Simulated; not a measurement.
# ZrSiRu: one candidate of a structure search

Where does this trial cell of ZrSiRu go when cell and atoms are let free?

Program: an electronic-structure code. Level of theory: DFT PBE, scalar-relativistic, plane waves, PAW. These are calculated values, not measurements.

## (1) Starting point

The structure is hexagonal, space group P-62m (No. 189). The conventional cell has a = 6.684 Å, b = 6.684 Å, c = 3.672 Å, α = 90.00°, β = 90.00°, γ = 120.00°. Around Zr (site symmetry m2m) lie 5 Si at 2.72 to 2.81 Å and 6 Ru at 2.88 to 3.06 Å. Si (site symmetry -62m) has 6 Ru at 2.47 Å and 3 Zr at 2.81 Å in its first shell of neighbours. Si (site symmetry -6) has 3 Ru at 2.56 Å and 6 Zr at 2.72 Å in its first shell of neighbours. Around Ru (site symmetry m2m) lie 4 Si at 2.47 to 2.56 Å.

Coordinates:

```
Zr Si Ru
1.0
     6.68380    0.00000    0.00000
    -3.34190    5.78834    0.00000
     0.00000    0.00000    3.67170
Zr Si Ru
3 3 3
Direct
  0.58000 0.00000 0.50000
  0.42000 0.42000 0.50000
  0.00000 0.58000 0.50000
  0.00000 0.00000 0.50000
  0.33333 0.66667 0.00000
  0.66667 0.33333 0.00000
  0.24800 0.00000 0.00000
  0.75200 0.75200 0.00000
  0.00000 0.24800 0.00000
```

The start is a polymorph listed in a database, not an invented cell.

## (2) The guess as it stands, on a coarse mesh

The input, input.yaml:

```yaml
crystal:
  lattice:
    - [6.68379983, 0.0, 0.0]
    - [-3.34189991, 5.78834045, 0.0]
    - [0.0, 0.0, 3.6717]
  atoms:
    - { symbol: Zr, position: [0.58, 0.0, 0.5] }
    - { symbol: Zr, position: [0.42, 0.42, 0.5] }
    - { symbol: Zr, position: [0.0, 0.58, 0.5] }
    - { symbol: Si, position: [0.0, 0.0, 0.5] }
    - { symbol: Si, position: [0.33333333, 0.66666667, 0.0] }
    - { symbol: Si, position: [0.66666667, 0.33333333, 0.0] }
    - { symbol: Ru, position: [0.24800001, 0.0, 0.0] }
    - { symbol: Ru, position: [0.75199999, 0.75199999, 0.0] }
    - { symbol: Ru, position: [0.0, 0.24800001, 0.0] }
basis:
  ecutwfc: 420
kpoints:
  mp_grid: { grid: [3, 3, 6] }
hamiltonian:
  xc: pbe
scf:
  occupations: { method: gaussian, width: 0.1 }
  lower_state_search: "off"
output:
  forces: true
  stress: true
  eigenvalues: true
```

Launch:

```bash
dft run input.yaml --threads 1 --pin off --max-ram 2560MiB --backend cpu --events-out ev --progress --plain --runs-dir out
```

Standard output (excerpt; [...] marks lines left out):

```text
[...]
SCF converged after 6 iterations
Free energy (F): -32103.435454 eV
[...]
E sigma→0 (E₀):  -32103.423050 eV
Entropy (-TS):   -0.024810 eV (-2.757 meV/atom)
Fermi energy:    16.926372 eV
[...]
--- Forces (eV/Å), atoms counted from 1 ---
  atom   1  Zr     0.34658248    -0.00000000     0.00000000
  atom   2  Zr    -0.17329124    -0.30014923     0.00000000
  atom   3  Zr    -0.17329124     0.30014923     0.00000000
  atom   4  Si     0.00000000     0.00000000     0.00000000
  atom   5  Si     0.00000000     0.00000000     0.00000000
  atom   6  Si     0.00000000     0.00000000     0.00000000
  atom   7  Ru    -0.58009204     0.00000000     0.00000000
  atom   8  Ru     0.29004602     0.50237444     0.00000000
[...]
--- Stress (GPa, compression-positive) ---
        2.397634      -0.000000       0.000000
        0.000000       2.397634       0.000000
        0.000000       0.000000       4.138383
  P = ⅓ Tr σ = 2.9779 GPa (29.779 kbar)
--- Band table (eV; the first three rows and the last of 12) ---
[...]
```

Run time: 12 s. Hardware: 1 thread of Intel Xeon Platinum 8259CL at 2.50GHz (Skylake/Cascade Lake), shared host; peak memory 0.45 GiB.

From the probe: pressure 3.0 GPa, largest force 0.58 eV/Å, gap on this mesh none (metal). A cheap, loose relaxation comes first.

(Continued in part 2 of 4.)
